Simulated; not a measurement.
# Co3Ge2: energy against volume, part 3 of 4

Aim, for Co3Ge2: follow energy and moments against volume.

DFT r2SCAN, scalar-relativistic, plane waves, PAW. Earlier steps stand in the parts before.

### Step 5. V/V0 = 0.92, start: ferromagnetic

Input file input.yaml:

```yaml
crystal:
  lattice:
    - [3.7954314463, 0.0, 0.0]
    - [-1.8977157231, 3.2869400508, 0.0]
    - [0.0, 0.0, 4.7076414683]
  atoms:
    - { symbol: Co, position: [0.6666666667, 0.3333333333, 0.24226979], spin: 3.0 }
    - { symbol: Co, position: [0.6666666667, 0.3333333333, 0.75773021], spin: 3.0 }
    - { symbol: Co, position: [0.0, 0.0, 0.5], spin: 3.0 }
    - { symbol: Ge, position: [0.0, 0.0, 0.0] }
    - { symbol: Ge, position: [0.3333333333, 0.6666666667, 0.5] }
basis:
  ecutwfc: 500
kpoints:
  mp_grid: { grid: [12, 12, 8] }
hamiltonian:
  xc: r2scan
scf:
  occupations: { method: gaussian, width: 0.1 }
  lower_state_search: "off"
output:
  forces: true
  stress: true
  eigenvalues: true
  populations: true
  write_density: true
  write_potential: true
  elf: true
  volumetric_format: npy
magnetization:
  spin_polarized: true
```

Launch:

```
dft run input.yaml --threads 1 --pin off --max-ram 2560MiB --backend cpu --events-out ev --progress --plain --runs-dir out
```

Log:

```text
Warning: RAYON_NUM_THREADS=1 ignored (pool sized by the plan → 1); use --threads N
Engine: dft, x86_64-unknown-linux-gnu
Pseudopotentials: kind: paw
Pseudopotential: Co, paw, valence charge 17, recommended cutoff 500 eV (meta_gga), Co.paw
Pseudopotential: Ge, paw, valence charge 14, recommended cutoff 500 eV (meta_gga), Ge.paw
Functional definition: r2SCAN
  parameter k0 = 0.174
  parameter k1 = 0.065
  parameter a1 = 4.9479
  exchange = r2scan_x(k0 = k0, k1 = k1, a1 = a1)
  correlation = r2scan_c
Crystal: 5 atoms, lattice volume = 58.730 Å³
Basis set: ecut = 500 eV, 1481 PW (Γ), exchange–correlation on 120×120×144 points (64 copies of the dense FFT grid, shifted against one another)
Bands: 53, of which v1, the nominal top of the filled ones, is band 40 counted from 1 (39 counted from 0)
Symmetry: 12 space group operations
Space group: P-6m2 (ITA 187), of the structure as read, at distance tolerance 3.9e-5 Å
Magnetic group: BNS 187.209 (UNI 1439), of the structure as read, at distance tolerance 3.9e-5 Å
k-points: 95 of 1152 (time reversal used)
Non-local potential: Co, projectors of the file, l = 0: 3, l = 1: 2, l = 2: 3, l = 3: 1
Non-local potential: Ge, projectors of the file, l = 0: 2, l = 1: 2, l = 2: 3, l = 3: 1
PAW form: soft (Blöchl's): semilocal exchange-correlation on the pseudo side does not see the compensation charge
PAW frozen core: Co, regenerated for the run's functional (the file was generated under x = pbe(κ = 0.804, μ = 0.2195149727645171), c = pbe(β = 0.06672455060314922))
PAW frozen core: Ge, regenerated for the run's functional (the file was generated under x = pbe(κ = 0.804, μ = 0.2195149727645171), c = pbe(β = 0.06672455060314922))
PAW one-centre angular grid: Co, 590 points (default); XC on 160 Gauss nodes
PAW one-centre angular grid: Ge, 590 points (default); XC on 160 Gauss nodes
Initial density: superposition of atomic densities (chi_scale 0.1, normalization cell)
Starting moments: Σ|m| = 9 μB on 3 of 5 sites
Initial wavefunctions: pseudopotential atomic-orbital guess
Functional: x = r2scan, c = r2scan; τ floored in thin density (d = 2e-4 eV/Å³)
SCF iter   1: F=-23995.783977 eV  HF=-23998.685862 eV  |F-HF|=2.90e0  |Δ(HF+E_count)|=         —  Δρ=1.56e-1 (↑9.11e-2 ↓1.56e-1)  dr2=6.08e0  dr2_τ=1.51e-1  dr2_m=7.76e0  M=4.425 μB ∫|m|=5.288 μB  β_m=0.30  ethr=3.10e-3  ⟨swp⟩=6.3  Hψ=37088  notcnv=0  defer=12
preconditioner: auto → Kerker (q_TF=auto, 2.867 Å⁻¹)  [metal: Δε(μ)=0.008 eV  Ē_g=18.609 eV  σ=0.100 eV  W_gap=0.05  n_scr=22 (ndim 8)  ℏωp=35.9 eV  f_vac=0.000  D(μ)=6.25/eV (n_scr^D=84)]
spin=Collinear: Kerker preconditioning applied to the charge; magnetization (m = ρ↑ − ρ↓) channel mixes plain (no charge-response kernel on spin).
SCF iter   2: F=-23998.335003 eV  HF=-23998.424640 eV  |F-HF|=8.96e-2  |Δ(HF+E_count)|=   2.61e-1  Δρ=1.19e-1 (↑1.13e-1 ↓1.19e-1)  dr2=2.35e0  dr2_τ=2.60e-1  dr2_m=6.68e0  M=4.595 μB ∫|m|=5.485 μB  β_m=0.64  ethr=3.10e-3  ⟨swp⟩=2.6  Hψ=15750  notcnv=0  defer=1138
Mixer restart at iter 2: flushing history
spin-set hold released at iteration 2 (the charge has settled, or the pull on large starting moments outlasts its swing): the magnetisation degrees of freedom join the quasi-Newton model from the next iteration; the mixer history was flushed
SCF iter   3: F=-23997.651863 eV  HF=-23999.320052 eV  |F-HF|=1.67e0  |Δ(HF+E_count)|=   8.95e-1  Δρ=8.01e-2 (↑4.89e-2 ↓8.01e-2)  dr2=3.19e0  dr2_τ=5.41e-2  dr2_m=1.79e0  M=4.244 μB ∫|m|=5.265 μB  β_m=0.85  ethr=2.98e-3  ⟨swp⟩=2.2  Hψ=13493  notcnv=0  defer=1138  κ⁻¹=1.0e0(r=1)
SCF iter   4: F=-23999.192559 eV  HF=-23999.324120 eV  |F-HF|=1.32e-1  |Δ(HF+E_count)|=   4.07e-3  Δρ=3.66e-2 (↑2.44e-2 ↓3.66e-2)  dr2=1.34e0  dr2_τ=7.84e-3  dr2_m=2.66e-1  M=3.972 μB ∫|m|=5.030 μB  β_m=1.20  ethr=2.98e-3  ⟨swp⟩=2.0  Hψ=13510  notcnv=0  defer=1137  κ⁻¹=2.1e-1(r=2)
SCF iter   5: F=-23999.645081 eV  HF=-23999.605499 eV  |F-HF|=3.96e-2  |Δ(HF+E_count)|=   2.81e-1  Δρ=1.45e-2 (↑1.30e-2 ↓1.45e-2)  dr2=6.83e-1  dr2_τ=7.91e-4  dr2_m=2.92e-2  M=3.752 μB ∫|m|=4.755 μB  β_m=1.20  ethr=1.70e-3  ⟨swp⟩=2.0  Hψ=11249  notcnv=0  defer=1137  κ⁻¹=5.2e-3(r=3)
SCF iter   6: F=-24000.033639 eV  HF=-24000.036177 eV  |F-HF|=2.54e-3  |Δ(HF+E_count)|=   4.31e-1  Δρ=1.58e-2 (↑1.58e-2 ↓1.08e-2)  dr2=1.01e-1  dr2_τ=1.07e-3  dr2_m=7.70e-2  M=3.047 μB ∫|m|=3.793 μB  β_m=1.20  ethr=8.64e-4  ⟨swp⟩=2.4  Hψ=19294  notcnv=0  defer=1145  κ⁻¹=7.1e-4(r=4)
SCF iter   7: F=-24000.068413 eV  HF=-24000.069381 eV  |F-HF|=9.68e-4  |Δ(HF+E_count)|=   3.32e-2  Δρ=7.21e-3 (↑7.21e-3 ↓6.65e-3)  dr2=5.78e-2  dr2_τ=4.99e-4  dr2_m=6.45e-3  M=2.686 μB ∫|m|=3.337 μB  β_m=1.20  ethr=1.28e-4  ⟨swp⟩=2.1  Hψ=15884  notcnv=0  defer=1162  κ⁻¹=6.2e-4(r=5)
SCF iter   8: F=-24000.091695 eV  HF=-24000.082536 eV  |F-HF|=9.16e-3  |Δ(HF+E_count)|=   1.32e-2  Δρ=5.91e-3 (↑4.13e-3 ↓5.91e-3)  dr2=1.55e-2  dr2_τ=1.64e-4  dr2_m=9.14e-3  M=2.614 μB ∫|m|=3.235 μB  β_m=1.20  ethr=7.32e-5  ⟨swp⟩=2.0  Hψ=14946  notcnv=0  defer=1162  κ⁻¹=1.9e-4(r=6)
SCF iter   9: F=-24000.097930 eV  HF=-24000.096022 eV  |F-HF|=1.91e-3  |Δ(HF+E_count)|=   1.35e-2  Δρ=2.26e-3 (↑1.90e-3 ↓2.26e-3)  dr2=6.01e-3  dr2_τ=5.71e-5  dr2_m=1.88e-4  M=2.593 μB ∫|m|=3.202 μB  β_m=1.20  ethr=1.96e-5  ⟨swp⟩=2.0  Hψ=17508  notcnv=0  defer=1162  κ⁻¹=1.4e-4(r=7)
SCF iter  10: F=-24000.097424 eV  HF=-24000.099250 eV  |F-HF|=1.83e-3  |Δ(HF+E_count)|=   3.23e-3  Δρ=2.72e-3 (↑2.15e-3 ↓2.72e-3)  dr2=8.22e-3  dr2_τ=6.36e-5  dr2_m=8.87e-5  M=2.567 μB ∫|m|=3.173 μB  β_m=1.20  ethr=7.60e-6  ⟨swp⟩=2.0  Hψ=15129  notcnv=0  defer=1162  κ⁻¹=5.7e-5(r=8)
SCF iter  11: F=-24000.102752 eV  HF=-24000.101203 eV  |F-HF|=1.55e-3  |Δ(HF+E_count)|=   1.95e-3  Δρ=1.84e-3 (↑1.03e-3 ↓1.84e-3)  dr2=1.93e-3  dr2_τ=2.25e-5  dr2_m=2.46e-4  M=2.543 μB ∫|m|=3.147 μB  β_m=1.20  ethr=7.60e-6  ⟨swp⟩=2.2  Hψ=13562  notcnv=0  defer=1162  κ⁻¹=5.0e-5(r=8)
SCF iter  12: F=-24000.104251 eV  HF=-24000.103823 eV  |F-HF|=4.29e-4  |Δ(HF+E_count)|=   2.62e-3  Δρ=1.19e-3 (↑6.40e-4 ↓1.19e-3)  dr2=6.03e-4  dr2_τ=8.06e-6  dr2_m=2.02e-4  M=2.527 μB ∫|m|=3.127 μB  β_m=1.20  ethr=2.45e-6  ⟨swp⟩=2.0  Hψ=17473  notcnv=0  defer=1162  κ⁻¹=5.0e-5(r=8)
SCF iter  13: F=-24000.104494 eV  HF=-24000.104629 eV  |F-HF|=1.35e-4  |Δ(HF+E_count)|=   8.07e-4  Δρ=1.15e-3 (↑4.95e-4 ↓1.15e-3)  dr2=7.93e-4  dr2_τ=4.62e-6  dr2_m=1.55e-4  M=2.518 μB ∫|m|=3.117 μB  β_m=1.20  ethr=7.63e-7  ⟨swp⟩=2.0  Hψ=17112  notcnv=0  defer=1162  κ⁻¹=6.4e-5(r=8)
SCF iter  14: F=-24000.104962 eV  HF=-24000.105032 eV  |F-HF|=6.96e-5  |Δ(HF+E_count)|=   4.02e-4  Δρ=7.38e-4 (↑2.75e-4 ↓7.38e-4)  dr2=4.26e-4  dr2_τ=1.49e-6  dr2_m=3.69e-5  M=2.523 μB ∫|m|=3.125 μB  β_m=1.20  ethr=7.63e-7  ⟨swp⟩=2.0  Hψ=15144  notcnv=0  defer=1162  κ⁻¹=4.7e-5(r=8)
SCF iter  15: F=-24000.105107 eV  HF=-24000.105097 eV  |F-HF|=1.05e-5  |Δ(HF+E_count)|=   6.51e-5  Δρ=6.03e-4 (↑2.26e-4 ↓6.03e-4)  dr2=2.59e-4  dr2_τ=1.18e-6  dr2_m=2.82e-5  M=2.524 μB ∫|m|=3.127 μB  β_m=1.20  ethr=5.39e-7  ⟨swp⟩=1.0  Hψ=9663  notcnv=0  defer=1162  κ⁻¹=2.2e-5(r=8)
SCF iter  16: F=-24000.105362 eV  HF=-24000.105307 eV  |F-HF|=5.50e-5  |Δ(HF+E_count)|=   2.10e-4  Δρ=1.66e-4 (↑1.66e-4 ↓1.45e-4)  dr2=1.17e-5  dr2_τ=1.66e-7  dr2_m=7.35e-6  M=2.526 μB ∫|m|=3.130 μB  β_m=1.20  ethr=3.28e-7  ⟨swp⟩=2.0  Hψ=14851  notcnv=0  defer=1162  κ⁻¹=1.3e-5(r=8)
SCF iter  17: F=-24000.105398 eV  HF=-24000.105376 eV  |F-HF|=2.22e-5  |Δ(HF+E_count)|=   6.93e-5  Δρ=1.15e-4 (↑1.15e-4 ↓1.10e-4)  dr2=7.15e-6  dr2_τ=1.11e-7  dr2_m=4.03e-6  M=2.526 μB ∫|m|=3.131 μB  β_m=1.20  ethr=1.48e-8  ⟨swp⟩=2.0  Hψ=16244  notcnv=0  defer=1162  κ⁻¹=1.6e-5(r=8)
SCF iter  18: F=-24000.105425 eV  HF=-24000.105421 eV  |F-HF|=4.11e-6  |Δ(HF+E_count)|=   4.50e-5  Δρ=7.09e-5 (↑3.83e-5 ↓7.09e-5)  dr2=3.14e-6  dr2_τ=5.88e-8  dr2_m=7.63e-7  M=2.527 μB ∫|m|=3.133 μB  β_m=1.20  ethr=9.05e-9  ⟨swp⟩=2.6  Hψ=16668  notcnv=0  defer=1162  κ⁻¹=5.3e-5(r=8)
SCF iter  19: F=-24000.105431 eV  HF=-24000.105430 eV  |F-HF|=1.46e-6  |Δ(HF+E_count)|=   8.69e-6  Δρ=4.58e-5 (↑3.29e-5 ↓4.58e-5)  dr2=1.18e-6  dr2_τ=5.09e-8  dr2_m=1.80e-7  M=2.527 μB ∫|m|=3.134 μB  β_m=1.20  ethr=3.97e-9  ⟨swp⟩=2.1  Hψ=16526  notcnv=0  defer=1162  κ⁻¹=7.9e-5(r=8)
SCF iter  20: F=-24000.105432 eV  HF=-24000.105431 eV  |F-HF|=1.09e-6  |Δ(HF+E_count)|=   9.16e-7  Δρ=3.37e-5 (↑3.37e-5 ↓2.10e-5)  dr2=4.64e-7  dr2_τ=1.92e-8  dr2_m=1.16e-7  M=2.527 μB ∫|m|=3.134 μB  β_m=1.20  ethr=1.49e-9  ⟨swp⟩=2.0  Hψ=14391  notcnv=0  defer=1162  κ⁻¹=7.8e-5(r=8)
SCF iter  21: F=-24000.105433 eV  HF=-24000.105432 eV  |F-HF|=4.17e-7  |Δ(HF+E_count)|=   1.37e-6  Δρ=1.58e-5 (↑1.58e-5 ↓1.33e-5)  dr2=1.68e-7  dr2_τ=3.76e-9  dr2_m=4.81e-8  M=2.527 μB ∫|m|=3.134 μB  β_m=1.20  ethr=5.88e-10  ⟨swp⟩=2.0  Hψ=16229  notcnv=0  defer=1162  κ⁻¹=1.3e-4(r=8)
SCF iter  22: F=-24000.105433 eV  HF=-24000.105433 eV  |F-HF|=1.16e-7  |Δ(HF+E_count)|=   4.62e-7  Δρ=1.29e-5 (↑1.29e-5 ↓6.37e-6)  dr2=1.10e-7  dr2_τ=1.17e-9  dr2_m=1.03e-8  M=2.527 μB ∫|m|=3.133 μB  β_m=1.20  ethr=1.27e-10  ⟨swp⟩=14.9  Hψ=72903  notcnv=0  κ⁻¹=4.8e-5(r=8)
SCF iter  23: F=-24000.105433 eV  HF=-24000.105433 eV  |F-HF|=2.72e-8  |Δ(HF+E_count)|=   2.56e-7  Δρ=4.75e-6 (↑4.46e-6 ↓4.75e-6)  dr2=1.43e-8  dr2_τ=5.39e-10  dr2_m=2.95e-9  M=2.526 μB ∫|m|=3.133 μB  ethr=1.27e-10  ⟨swp⟩=9.0  Hψ=61814  notcnv=0
SCF 1 converged in 23 iterations: F = -24000.105433 eV  dr2 = 1.43e-8
this state was not tested for a lower state beside it, because the mixer in use, unlike msr1, does not test its closes by its own steps (another_mixer; see scf.mixing.algorithm and scf.lower_state_search)
SCF converged after 23 iterations
Magnetization: 2.5263 μB (40.7631 up, 38.2369 down)
Absolute magnetization: 3.1338 μB (∫|ρ↑−ρ↓|, with the PAW one-centre terms)
Spin contamination: 0.1153 ħ² per cell (⟨S²⟩ above its minimum at these occupations)
Per-site moments (μB) at R_I (Å): [(1.1171342813391618, 0.9409284306842746), (1.117134281339162, 0.9409284306842746), (0.5508181498535134, 0.9039085139724903), (-0.03287483788685207, 0.9709510528368752), (-0.03041781663426394, 0.9039085139724903)]
Free energy (F): -24000.105433 eV
Harris-Foulkes:  -24000.105433 eV  (|F-HF|=2.72e-8)
Internal energy: -24000.091294 eV  (E = F + TS)
E sigma→0 (E₀):  -24000.098363 eV
Entropy (-TS):   -0.014139 eV (-2.828 meV/atom)
Fermi energy:    17.720874 eV
--- Per-component energies (eV) ---
  E_band       = -903.606044
  E_kinetic    = 1605.124214
  E_local      = -13287.784137  (includes V_loc(G=0)·N_el)
  E_nonlocal   = 2224.751416
  E_hartree    = 5767.008013
  E_xc         = -617.400082
  E_vxc        = -835.495803  (∫ρ·V_xc dr)
  E_paw        = -8652.294249  (= ΣΔE_a)
  E_vpaw       = -2196.757710  (= ΣTr[D̂ρ^β])
  E_aug_tail   = 0.000142  (compensation charges beyond the density's cutoff)
  E_vtau       = 52.541877  (kinetic-family band-sum trace: ∫τ·v_τ [+ j·A + Jᵃ·Aᵃ] dr)
  E_ewald      = -11036.439460
  E_core_change = -3.057150  (= ΣΔE_core)
  E_smearing   = -0.014139  (= −TS)
  E_closure    = 0.000000  (closes the sum)
  Σ components = -24000.105433   (vs F -24000.105433, Δ=0.00e0)
--- Forces (eV/Å), atoms counted from 1 ---
  atom   1  Co     0.00000000     0.00000000    -0.10612528
  atom   2  Co     0.00000000     0.00000000     0.10612528
  atom   3  Co     0.00000000     0.00000000    -0.00000000
  atom   4  Ge    -0.00000000    -0.00000000     0.00000000
  atom   5  Ge     0.00000000     0.00000000    -0.00000000
  max |Σ_I F_I| component: 2.36e-16 eV/Å
--- Stress (GPa, compression-positive) ---
       17.739195      -0.000000      -0.000000
       -0.000000      17.739195      -0.000000
       -0.000000      -0.000000      16.638980
  P = ⅓ Tr σ = 17.3725 GPa (173.725 kbar)
--- Band table (eV; the first three rows and the last of 190) ---
  k-point 0 ↑: bands = ["-81.5650", "-81.5249", "-81.0699", "-43.8236", "-43.5066", "-43.2906", "-43.2906", "-43.2450", "-43.2450", "-42.9705", "-42.9705", "-42.9185", "-7.5583", "-7.5178", "-7.5178", "-7.4548", "-7.4548", "-7.3254", "-7.2969", "-7.2969", "-7.2956", "-7.2956", "4.1664", "9.4414", "11.4577", "12.3631", "12.3631", "13.6217", "14.0360", "14.0360", "14.2563", "14.2563", "15.2632", "15.2632", "16.2462", "16.2462", "16.8256", "16.8256", "17.0714", "18.3559", "20.3878", "20.3878", "21.8430", "22.1328", "22.1328", "22.9540", "25.0838", "25.0974", "25.0974", "28.4562", "28.4562", "29.7468", "30.5132"]
  k-point 1 ↑: bands = ["-81.5637", "-81.5262", "-81.0699", "-43.8126", "-43.5177", "-43.2890", "-43.2890", "-43.2468", "-43.2468", "-42.9704", "-42.9704", "-42.9187", "-7.5581", "-7.5175", "-7.5175", "-7.4552", "-7.4552", "-7.3237", "-7.2972", "-7.2972", "-7.2951", "-7.2951", "4.2723", "8.8929", "11.9086", "12.3997", "12.3997", "13.7272", "13.9499", "13.9499", "14.3285", "14.3285", "15.1731", "15.1731", "16.3076", "16.3076", "16.7956", "16.7956", "16.9542", "18.4999", "20.5312", "20.5312", "21.9501", "22.1631", "22.1631", "22.6186", "24.9013", "24.9013", "25.3169", "27.6345", "27.6345", "29.4241", "30.8846"]
  k-point 2 ↑: bands = ["-81.5599", "-81.5300", "-81.0699", "-43.7821", "-43.5486", "-43.2842", "-43.2842", "-43.2519", "-43.2519", "-42.9701", "-42.9701", "-42.9190", "-7.5577", "-7.5168", "-7.5168", "-7.4561", "-7.4561", "-7.3195", "-7.2972", "-7.2972", "-7.2946", "-7.2946", "4.5832", "7.9068", "12.5002", "12.5002", "12.5866", "13.7828", "13.7828", "14.0266", "14.4529", "14.4529", "14.9922", "14.9922", "16.4193", "16.4193", "16.6383", "16.7213", "16.7213", "18.8508", "20.9204", "20.9204", "21.9253", "22.2398", "22.2398", "22.4205", "24.4917", "24.4917", "25.6289", "26.3974", "26.3974", "28.7822", "30.4568"]
  k-point 94 ↓: bands = ["-80.1854", "-79.7822", "-79.7671", "-42.1351", "-42.1301", "-42.0401", "-41.7742", "-41.6647", "-41.6300", "-41.6199", "-41.6187", "-41.6052", "-7.5552", "-7.5337", "-7.5316", "-7.4771", "-7.4694", "-7.3137", "-7.3101", "-7.3082", "-7.3068", "-7.3068", "7.7871", "8.4914", "10.9231", "11.9830", "12.0604", "12.6605", "14.0455", "15.4088", "15.5894", "15.6362", "15.7558", "16.2395", "16.6278", "16.8729", "17.0098", "17.4063", "17.4460", "17.9324", "18.4512", "18.6545", "19.5440", "24.3466", "25.5431", "26.7798", "27.6398", "27.9758", "28.6615", "29.6810", "29.9232", "29.9517", "30.0053"]
--- Löwdin populations: 5 sites ---
  site symbol       q [e]    m [muB]
     0     Co     16.5209     1.1166
     1     Co     16.5209     1.1166
     2     Co     16.6598     0.5417
     3     Ge     14.4149    -0.0722
     4     Ge     14.3547    -0.0902
  spilling = 0.006694 (of n_electrons = 79.000000)
```

Wall time 2.8 min (1 thread of Oxide Virtual Turin-like (Zen 5), shared host); peak memory 0.86 GiB.

Per atom:

```tsv
atom	moment in the atom's sphere (μB)	Löwdin electrons
Co1	1.12	16.52
Co2	1.12	16.52
Co3	0.55	16.66
Ge4	-0.03	14.41
Ge5	-0.03	14.35
```

The Löwdin counts miss 0.53 of the 79 electrons, which the atomic orbitals do not span, so they are no charges.

Density in a lattice plane of the grid's cell (edges 3.80 and 4.71 Å, at 1.000 of the third edge), which holds Co and Ge.

Values in e/Å³, 12 rows by 10 columns:
```
10.46  3.27  0.64  0.30  0.20  0.18  0.20  0.30  0.64  3.27
 0.77  0.60  0.38  0.26  0.23  0.23  0.23  0.27  0.38  0.60
 0.42  0.39  0.31  0.27  0.29  0.32  0.28  0.29  0.30  0.39
 1.21  0.77  0.39  0.31  0.33  0.36  0.33  0.31  0.39  0.77
14.37  5.35  0.92  0.40  0.38  0.40  0.38  0.40  0.93  5.35
57.19 16.23  1.65  0.49  0.39  0.42  0.41  0.45  1.66 16.23
14.37  5.35  0.92  0.40  0.38  0.40  0.38  0.40  0.93  5.35
 1.21  0.77  0.39  0.31  0.33  0.36  0.33  0.31  0.39  0.77
 0.42  0.39  0.31  0.27  0.29  0.32  0.28  0.29  0.30  0.39
 0.77  0.60  0.38  0.26  0.23  0.23  0.23  0.27  0.38  0.60
10.46  3.27  0.64  0.30  0.20  0.18  0.20  0.30  0.64  3.27
56.81 12.52  0.99  0.32  0.20  0.17  0.20  0.32  0.99 12.52
```
Columns run along the first of these edges and rows up along the second, over one cell in 10 and 12 even steps from the bottom left corner. Atoms in the plane (fractional): Co at (1.00, 0.50), Ge at (1.00, 0.00).

ELF in the same plane.

Values, 12 rows by 10 columns:
```
0.03 0.15 0.35 0.45 0.32 0.24 0.32 0.45 0.35 0.14
0.35 0.38 0.43 0.36 0.19 0.14 0.19 0.36 0.43 0.38
0.37 0.39 0.39 0.30 0.21 0.18 0.21 0.31 0.39 0.39
0.23 0.18 0.21 0.34 0.33 0.30 0.32 0.35 0.21 0.18
0.81 0.50 0.19 0.34 0.45 0.43 0.45 0.34 0.19 0.50
0.98 0.82 0.25 0.33 0.47 0.45 0.47 0.32 0.24 0.82
0.81 0.50 0.19 0.34 0.45 0.43 0.45 0.34 0.19 0.50
0.23 0.18 0.21 0.34 0.33 0.30 0.32 0.35 0.21 0.18
0.37 0.39 0.39 0.30 0.21 0.18 0.21 0.31 0.39 0.39
0.35 0.38 0.43 0.36 0.19 0.14 0.19 0.36 0.43 0.38
0.03 0.15 0.35 0.45 0.32 0.24 0.32 0.45 0.35 0.14
0.22 0.03 0.31 0.47 0.42 0.35 0.42 0.47 0.31 0.03
```
Columns run along the first of these edges and rows up along the second, over one cell in 10 and 12 even steps from the bottom left corner. Atoms in the plane (fractional): Co at (1.00, 0.50), Ge at (1.00, 0.00).

Both are smooth fields of the valence electrons: close to the nuclei they are not physical.

Spin density (up less down) in a lattice plane of the grid's cell (edges 3.80 and 4.71 Å, at 1.000 of the third edge), which holds Co and Ge.

Ten even steps from ' ' (-0.02 e/Å³) to '@' (2.57 e/Å³):
```
                                        
                                        
                                        
                                        
                                        
                                        
                                        
                                        
++--..                              ..--
@@**::                              ::**
++--..                              ..--
                                        
                                        
                                        
                                        
                                        
                                        
                                        
                                        
                                        
```
Columns run along the first of these edges and rows up along the second, over one cell in 20 and 20 even steps from the bottom left corner. Atoms in the plane (fractional): Co at (1.00, 0.50), Ge at (1.00, 0.00).

Outside the cores ELF peaks at 0.58 beside Ge, off the lines to its neighbours, 1.2 Å from Ge.

This run gives -4800.0197 eV/atom at zero smearing, pressure 17.37 GPa, largest force 0.106 eV/Å and no gap on the mesh. Site moments in spheres: Co +1.12 (×2), Co +0.55 μB; cell moment 2.53 μB. The log warns that the state wasn't tested for a lower one.

[end of part 3 of 4]
